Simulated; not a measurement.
# Si: the cost of one run

Program: an electronic-structure code. Level of theory: DFT PBE, scalar-relativistic, plane waves, PAW. These are calculated values, not measurements.

### Step 1. The starting structure

It takes space group Cmmm (No. 65, orthorhombic). Conventional cell: a = 4.544 Å, b = 6.497 Å, c = 3.238 Å, α = 90.00°, β = 90.00°, γ = 90.00°. Si (site symmetry 2/m) has 6 Si at 2.27 to 2.29 Å as nearest neighbours. Around Si (site symmetry 2mm) lie 6 Si at 2.26 to 2.29 Å.

Structure file:

```xyz
4
Lattice="2.2720 -3.2487 0.0000 2.2720 3.2487 0.0000 0.0000 0.0000 3.2380" Properties=species:S:1:pos:R:3 pbc="T T T"
Si    1.1360    1.6244    1.6190
Si    1.1360   -1.6244    1.6190
Si    3.4026    0.0000    0.0000
Si    1.1413    0.0000    0.0000
```

A structure generator made this guess: The dimensions are guesses.

### Step 2. The guess as it stands, on a coarse mesh

File input.yaml:

```yaml
crystal:
  lattice:
    - [2.27198273, -3.24872382, 0.0]
    - [2.27198273, 3.24872382, 0.0]
    - [0.0, 0.0, 3.23800037]
  atoms:
    - { symbol: Si, position: [0.0, 0.5, 0.5] }
    - { symbol: Si, position: [0.5, 0.0, 0.5] }
    - { symbol: Si, position: [0.74882817, 0.74882817, 0.0] }
    - { symbol: Si, position: [0.25117183, 0.25117183, 0.0] }
basis:
  ecutwfc: 420
kpoints:
  mp_grid: { grid: [6, 6, 6] }
hamiltonian:
  xc: pbe
scf:
  occupations: { method: gaussian, width: 0.1 }
  lower_state_search: "off"
output:
  forces: true
  stress: true
  eigenvalues: true
```

On the command line:

```bash
> dft run input.yaml --threads 1 --pin off --max-ram 2560MiB --backend cpu --events-out ev --progress --plain --runs-dir out
```

**Question.** How long does this run take on 1 thread of Arm Neoverse V1, shared host, and how much memory does it need?

About 2.8 s, with a peak of 0.3 GiB.
